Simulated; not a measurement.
# AlGe (quartet): one geometry, many settings at distance Ge1–Al2 = 3.420 Å

What do other methods and options give for AlGe (quartet) at this geometry, and how long do they take?

Program: an electronic-structure code, Gaussian basis. Level of theory: the settings change from run to run. These are calculated values, not measurements.

15 further runs of the same task are left out: 13 that didn't finish, 2 set aside as unsound or not needed.

## (1) The geometry

The geometry derives from a PBE0/def2-TZVP stationary point (not a proven minimum). One bond is set to the value named and the two fragments are kept rigid. No spin-orbit coupling is included. The filled d shell of Ge may be among the frozen orbitals whatever the setting's name suggests; the logs give the count.

2 atoms, charge 0, spin multiplicity 4.

Atoms are counted from 1 here; the program's logs count them from 0.

No contacts short enough for the rule that draws bonds.

## (2) CCSDT(Q)/cc-pVDZ

Contents of in.yaml:

```yaml
crystal:
  periodic: [false, false, false]
  atoms:
    - {symbol: Ge, position_ang: [0.000000, 0.000000, 0.000000]}
    - {symbol: Al, position_ang: [0.000000, 0.000000, 3.420000]}
basis:
  gaussian: {orbitals: cc-pVDZ}
magnetization: {spin_polarized: true, initial_magnetization: 3}
hamiltonian: {xc: {name: PBE}}
correlation: {method: ccsdt_q, electrons: outside_noble_gas}
scf: {lower_state_search: off}
```

Launch:

```
$ dft run in.yaml --threads 1 --pin off --events-out ev --progress --plain --max-ram 2393MiB
```

The log of the run, cut to the lines that bear on the results:

```text
Functional definition: PBE
  name "PBE"
  cite "Perdew, Burke & Ernzerhof, Phys. Rev. Lett. 77, 3865 (1996) doi:10.1103/PhysRevLett.77.3865"
  parent pbe
[...]
847 factors; integrals over basis functions are off by at most 1.7e-7 eV
[...]
mean field -63099.28868379 eV, -2318.8560888952 hartree, gradient 1.3e-6 eV, S^2 3.751275; 0 other end points of the search recorded, 0 dependent functions left out
19 core orbitals not correlated: weight in the atoms' cores, before any rotation towards them, 0.999 or more for the frozen orbitals, at most 0.000 for the correlated occupied ones
reference -63053.04728620 eV, -2317.1567488773 hartree; 5, 2 occupied and 21, 24 virtual orbitals, 847 factors
second order -2.77735922 eV of doubles, -0.32533439 eV of singles
cycle   1  -3.39665704 eV  change   -3.1e-1 eV  update   1.3e-1
[...]
cycle  20  -3.89897321 eV  change   -1.9e-7 eV  update   5.1e-7
perturbative correction -0.02390430 eV, -0.0008784666 hartree
Total energy: -63056.97016370 eV, -2317.3009119666 hartree
Checks for a lower state left out: stability, starts, cluster_reference, orbital_swaps, neighbouring_geometries, increment
```

Run time: 4.8 s. Hardware: 1 thread of Arm Neoverse V1, shared host.

From the report: ⟨S²⟩ of the determinant 3.751 (pure quartet: 3.75); correlation -3.9229 eV; T1 0.041; largest double amplitude 0.13. The orbitals are Kohn-Sham ones, so correlation energy and T1 don't compare with those on Hartree-Fock orbitals.

## (3) CCSDT/6-31G

Contents of in.yaml:

```yaml
crystal:
  periodic: [false, false, false]
  atoms:
    - {symbol: Ge, position_ang: [0.000000, 0.000000, 0.000000]}
    - {symbol: Al, position_ang: [0.000000, 0.000000, 3.420000]}
basis:
  gaussian: {orbitals: 6-31G, point_charges: [{charge: 1.00, position_ang: [3.549, 0.593, 0.225]}]}
magnetization: {spin_polarized: true, initial_magnetization: 3}
hamiltonian: {xc: {name: PBE0}}
correlation: {method: ccsdt, electrons: valence}
```

The command is unchanged.

The log of the run, cut to the lines that bear on the results:

```text
Functional definition: PBE0
  name "PBE0"
  cite "Adamo & Barone, J. Chem. Phys. 110, 6158 (1999) doi:10.1063/1.478522"
  cite "Perdew, Burke & Ernzerhof, Phys. Rev. Lett. 77, 3865 (1996) doi:10.1103/PhysRevLett.77.3865"
  parent pbe
[...]
657 factors; integrals over basis functions are off by at most 9.9e-8 eV
[...]
mean field -63092.63017228 eV, -2318.6113931106 hartree, gradient 5.1e-6 eV, S^2 3.756426; 6 other end points of the search recorded, 0 dependent functions left out
14 core orbitals not correlated: weight in the atoms' cores, before any rotation towards them, 1.000 or more for the frozen orbitals, at most 0.000 for the correlated occupied ones
reference -63045.64092470 eV, -2316.8845701125 hartree; 10, 7 occupied and 18, 21 virtual orbitals, 657 factors
second order -5.59292330 eV of doubles, -0.17406556 eV of singles
cycle   1  -5.59415198 eV  change    1.7e-1 eV  update   9.0e-2
[...]
cycle  19  -5.99968179 eV  change    2.3e-7 eV  update   8.2e-7
Total energy: -63051.64060649 eV, -2317.1050543515 hartree
```

It took 18 s on 1 thread of Arm Neoverse V1, shared host.

From the report: ⟨S²⟩ of the determinant 3.756 (pure quartet: 3.75); correlation -5.9997 eV; T1 0.016; largest double amplitude 0.10. The orbitals are Kohn-Sham ones, so correlation energy and T1 don't compare with those on Hartree-Fock orbitals.

## (4) BCCD on ROHF/def2-SVP

Contents of in.yaml:

```yaml
crystal:
  periodic: [false, false, false]
  atoms:
    - {symbol: Ge, position_ang: [0.000000, 0.000000, 0.000000]}
    - {symbol: Al, position_ang: [0.000000, 0.000000, 3.420000]}
basis:
  gaussian: {orbitals: def2-SVP}
magnetization: {spin_polarized: false, initial_magnetization: 3}
correlation: {method: bccd, electrons: valence}
scf: {lower_state_search: full}
```

The command is unchanged.

The log of the run, cut to the lines that bear on the results:

```text
Functional definition: HF
  name "HF"
  cite "Fock, Z. Phys. 61, 126 (1930) doi:10.1007/BF01340294"
  parent pbe
[...]
471 factors; integrals over basis functions are off by at most 6.0e-4 eV
[...]
mean field -63045.24034670 eV, -2316.8698491426 hartree, gradient 3.5e-6 eV, S^2 3.750000; 24 other end points of the search recorded, 0 dependent functions left out
[...]
determinant -63045.24034670 eV, -2316.8698491426 hartree, with singles and doubles -63051.65529717 eV, -2317.1055942239 hartree
determinant -63044.42627415 eV, -2316.8399325279 hartree, with singles and doubles -63050.67979323 eV, -2317.0697451153 hartree
determinant -63044.32099777 eV, -2316.8360636926 hartree, with singles and doubles -63050.58247346 eV, -2317.0661686799 hartree
determinant -63043.72566949 eV, -2316.8141857816 hartree, with singles and doubles -63050.39655156 eV, -2317.0593361760 hartree
determinant -63043.56842409 eV, -2316.8084071199 hartree, with singles and doubles -63049.87955372 eV, -2317.0403368560 hartree
determinant -63041.88105441 eV, -2316.7463974280 hartree, with singles and doubles -63048.88169289 eV, -2317.0036661469 hartree
14 core orbitals not correlated: weight in the atoms' cores, before any rotation towards them, 1.000 or more for the frozen orbitals, at most 0.000 for the correlated occupied ones
reference -63045.24034670 eV, -2316.8698491426 hartree; 10, 7 occupied and 26, 29 virtual orbitals, 471 factors
second order -5.85537171 eV of doubles, -0.05902449 eV of singles
cycle   1  -6.39249738 eV  change    2.2e-2 eV  update   2.0e-2
[...]
cycle  12  -6.37600137 eV  change    4.0e-7 eV  update   6.6e-6
Total energy: -63051.61634807 eV, -2317.1041628710 hartree
```

Run time: 17 s. Hardware: 1 thread of Arm Neoverse V1, shared host.

From the report: correlation -6.3760 eV; largest double amplitude 0.09.

## (5) BCCD on ROHF/STO-3G

Contents of in.yaml:

```yaml
crystal:
  periodic: [false, false, false]
  atoms:
    - {symbol: Ge, position_ang: [0.000000, 0.000000, 0.000000]}
    - {symbol: Al, position_ang: [0.000000, 0.000000, 3.420000]}
basis:
  gaussian: {orbitals: STO-3G, fitting: {mean_field: def2-universal-jkfit}}
magnetization: {spin_polarized: false, initial_magnetization: 3}
correlation: {method: bccd, electrons: outside_noble_gas}
```

The command is unchanged.

The log of the run, cut to the lines that bear on the results:

```text
Functional definition: HF
  name "HF"
  cite "Fock, Z. Phys. 61, 126 (1930) doi:10.1007/BF01340294"
  parent pbe
[...]
394 factors; integrals over basis functions are off by at most 1.6e-2 eV
[...]
mean field -62328.98811300 eV, -2290.5480650473 hartree, gradient 9.9e-6 eV, S^2 3.750000; 12 other end points of the search recorded, 0 dependent functions left out
[...]
determinant -62328.98811300 eV, -2290.5480650473 hartree, with singles and doubles -62330.16572575 eV, -2290.5913415174 hartree
determinant -62327.64618463 eV, -2290.4987500892 hartree, with singles and doubles -62328.71114948 eV, -2290.5378868258 hartree
determinant -62327.64473347 eV, -2290.4986967600 hartree, with singles and doubles -62328.70802269 eV, -2290.5377719181 hartree
determinant -62327.36369721 eV, -2290.4883688681 hartree, with singles and doubles -62328.56173000 eV, -2290.5323957609 hartree
determinant -62327.11466118 eV, -2290.4792169627 hartree, with singles and doubles -62328.18493635 eV, -2290.5185488497 hartree
determinant -62325.54715852 eV, -2290.4216123022 hartree, with singles and doubles -62327.06215144 eV, -2290.4772872653 hartree
19 core orbitals not correlated, not the lowest: weight in the atoms' cores, before any rotation towards them, 0.941 or more for the frozen orbitals, at most 0.059 for the correlated occupied ones
reference -62328.98811300 eV, -2290.5480650473 hartree; 5, 2 occupied and 3, 6 virtual orbitals, 394 factors
second order -0.66025202 eV of doubles, -0.02404042 eV of singles
cycle   1  -0.87630531 eV  change   -2.9e-1 eV  update   6.4e-2
[...]
cycle  15  -1.17586420 eV  change    2.4e-6 eV  update   3.9e-6
WARN: these amplitudes may be one of several solutions (largest doubles amplitude 0.12, level shift 2.76 eV)
Total energy: -62330.16397720 eV, -2290.5912772597 hartree
```

Wall time 2.7 s (1 thread of Arm Neoverse V1, shared host).

From the report: correlation -1.1759 eV; largest double amplitude 0.12. The report flags that the cluster equations may have other roots.

## (6) CCSDT(Q) on ROHF/cc-pVDZ

Contents of in.yaml:

```yaml
crystal:
  periodic: [false, false, false]
  atoms:
    - {symbol: Ge, position_ang: [0.000000, 0.000000, 0.000000]}
    - {symbol: Al, position_ang: [0.000000, 0.000000, 3.420000]}
basis:
  gaussian: {orbitals: cc-pVDZ}
magnetization: {spin_polarized: false, initial_magnetization: 3}
correlation: {method: ccsdt_q, electrons: outside_noble_gas}
scf: {lower_state_search: off}
```

The command is unchanged.

The log of the run, cut to the lines that bear on the results:

```text
Functional definition: HF
  name "HF"
  cite "Fock, Z. Phys. 61, 126 (1930) doi:10.1007/BF01340294"
  parent pbe
[...]
847 factors; integrals over basis functions are off by at most 1.7e-7 eV
[...]
mean field -63053.87921248 eV, -2317.1873216044 hartree, gradient 2.9e-6 eV, S^2 3.750000; 0 other end points of the search recorded, 0 dependent functions left out
19 core orbitals not correlated: weight in the atoms' cores, before any rotation towards them, 1.000 or more for the frozen orbitals, at most 0.000 for the correlated occupied ones
reference -63053.87921248 eV, -2317.1873216044 hartree; 5, 2 occupied and 21, 24 virtual orbitals, 847 factors
second order -2.30892862 eV of doubles, -0.04685034 eV of singles
cycle   1  -2.90796231 eV  change   -5.5e-1 eV  update   9.3e-2
[...]
cycle  21  -3.38830743 eV  change    5.1e-7 eV  update   5.8e-7
perturbative correction -0.01866269 eV, -0.0006858414 hartree
Total energy: -63057.28618261 eV, -2317.3125254471 hartree
Checks for a lower state left out: stability, starts, cluster_reference, orbital_swaps, neighbouring_geometries, increment
```

It took 4.3 s on 1 thread of Arm Neoverse V1, shared host.

From the report: correlation -3.4070 eV; T1 0.076; largest double amplitude 0.15.

## (7) CCSDT on UHF/cc-pVDZ

Contents of in.yaml:

```yaml
crystal:
  periodic: [false, false, false]
  atoms:
    - {symbol: Ge, position_ang: [0.000000, 0.000000, 0.000000]}
    - {symbol: Al, position_ang: [0.000000, 0.000000, 3.420000]}
basis:
  gaussian: {orbitals: cc-pVDZ}
magnetization: {spin_polarized: true, initial_magnetization: 3}
correlation: {method: ccsdt, electrons: outside_noble_gas}
```

Launched as before.

The log of the run, cut to the lines that bear on the results:

```text
Functional definition: HF
  name "HF"
  cite "Fock, Z. Phys. 61, 126 (1930) doi:10.1007/BF01340294"
  parent pbe
[...]
847 factors; integrals over basis functions are off by at most 1.7e-7 eV
[...]
mean field -63053.99879136 eV, -2317.1917160469 hartree, gradient 9.8e-6 eV, S^2 3.777391; 19 other end points of the search recorded, 0 dependent functions left out
determinant -63053.99879136 eV, -2317.1917160469 hartree, with singles and doubles -63057.09115940 eV, -2317.3053584766 hartree
determinant -63053.24735584 eV, -2317.1641013012 hartree, with singles and doubles -63056.15277592 eV, -2317.2708735195 hartree
determinant -63053.13062785 eV, -2317.1598116266 hartree, with singles and doubles -63056.04017884 eV, -2317.2667356533 hartree
determinant -63052.36022513 eV, -2317.1314998487 hartree, with singles and doubles -63055.33459592 eV, -2317.2408059592 hartree
determinant -63050.62132518 eV, -2317.0675964541 hartree, with singles and doubles -63054.37137848 eV, -2317.2054083710 hartree
19 core orbitals not correlated: weight in the atoms' cores, before any rotation towards them, 1.000 or more for the frozen orbitals, at most 0.000 for the correlated occupied ones
reference -63053.99879136 eV, -2317.1917160469 hartree; 5, 2 occupied and 21, 24 virtual orbitals, 847 factors
second order -2.21294773 eV of doubles, -0.00000000 eV of singles
cycle   1  -2.76549385 eV  change   -5.5e-1 eV  update   9.1e-2
[...]
cycle  22  -3.27772457 eV  change   -1.6e-7 eV  update   2.4e-7
Total energy: -63057.27651593 eV, -2317.3121702033 hartree
```

It took 25 s on 1 thread of Arm Neoverse V1, shared host.

From the report: ⟨S²⟩ of the determinant 3.777 (pure quartet: 3.75); correlation -3.2777 eV; T1 0.083; largest double amplitude 0.16.

## (8) The runs in one table

Where basis and cores are those of an earlier FCI/cc-pVDZ run (-63057.2848 eV), and the state is the same kind, the miss against it is given. † marks a result that the program doubts.

| level | correlated | functions | energy (eV) | from FCI (meV) | time |
| --- | --- | --- | --- | --- | --- |
| CCSDT(Q)/cc-pVDZ (on PBE orbitals) | outside noble gas | 45 | -63056.9702 | 314.6 | 4.8 s |
| CCSDT/6-31G (beside a point charge, on PBE0 orbitals) | valence | 42 | -63051.6406 |  | 18 s |
| BCCD on ROHF/def2-SVP | valence | 50 | -63051.6163 |  | 17 s |
| BCCD on ROHF/STO-3G † | outside noble gas | 27 | -62330.1640 |  | 2.7 s |
| CCSDT(Q) on ROHF/cc-pVDZ | outside noble gas | 45 | -63057.2862 | -1.4 | 4.3 s |
| CCSDT on UHF/cc-pVDZ | outside noble gas | 45 | -63057.2765 | 8.3 | 25 s |

## (9) What came out

```
quantity                         value
    runs                             6
quickest  BCCD on ROHF/STO-3G †, 2.7 s
 slowest    CCSDT on UHF/cc-pVDZ, 25 s
```

In words: Total energies in different bases, with other cores or another treatment of relativity can't be set against each other. CCSDT on UHF/cc-pVDZ took 9 times as long as BCCD on ROHF/STO-3G †; the jobs differ in more than the method. Among the correlated runs with a miss given, it spans -1 to +315 meV. Cores frozen from Kohn-Sham orbitals shift the total energy.
